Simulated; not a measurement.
Crystal: IrRu.

```xyz
2
Lattice="1.3481 0.7784 4.4258 -1.3481 0.7784 4.4258 0.0000 -1.5567 4.4258" Properties=species:S:1:pos:R:3 pbc="T T T"
Ir    0.0000    0.0000    0.0000
Ru    0.0000    0.0000    6.6387
```

The cell comes from a database or a generator and needn't be the stable form of this composition.

- Program: an electronic-structure code
- Task: relaxation of cell and atoms
- Functional: B3LYP
- Potentials or basis: built-in PAW
- Cutoff: 420 eV (not typed: the program's choice for these potentials)
- k mesh: 6 × 6 × 6
- Occupations: fermi-dirac, width 0.05 eV
- Spin: no spin polarisation

At the start: volume 13.93 Å³/atom.

**Question.** Where does the relaxation end?

**Answer.** It ends after 5 steps and the volume is 14.33 Å³/atom (+2.8 %); space group R-3m (No. 166, to 0.05 Å).

Step by step:
| step | energy change (eV) | largest force (eV/Å) | volume (Å³) |
| --- | --- | --- | --- |
| 1 | 0.0000 | 0.0000 | 27.86 |
| 2 | -0.0305 | 0.0000 | 28.73 |
| 3 | -0.0309 | 0.0000 | 28.66 |
| 4 | -0.0309 | 0.0000 | 28.65 |
| 5 | -0.0312 | 0.0000 | 28.65 |

Final structure:
```cif
data_structure
_symmetry_space_group_name_H-M 'P 1'
_symmetry_Int_Tables_number 1
_cell_length_a 4.6961
_cell_length_b 4.6961
_cell_length_c 4.6961
_cell_angle_alpha 33.860
_cell_angle_beta 33.860
_cell_angle_gamma 33.860
_cell_volume 28.65
loop_
_atom_site_label
_atom_site_type_symbol
_atom_site_fract_x
_atom_site_fract_y
_atom_site_fract_z
_atom_site_occupancy
Ir1 Ir 0.00000 0.00000 0.00000 1
Ru1 Ru 0.50000 0.50000 0.50000 1
```

Caveat: the k mesh is coarse (spacing up to 0.46 Å⁻¹), so the values aren't converged, least of all with exact exchange; the plane-wave basis is chosen anew once the cell has moved, so the energies of steps on either side of that aren't comparable; the PAW data sets come from PBE, with cores solved anew for the run's functional, which leaves a small shift of forces and pressure.

The B3LYP cell relaxation behind this (2 atoms in its input) took 73 s of wall time on one NVIDIA H100 GPU, with 2 threads of AMD EPYC 7R13 (Zen 3). The host was shared, so the time is rough. The program was a development build.
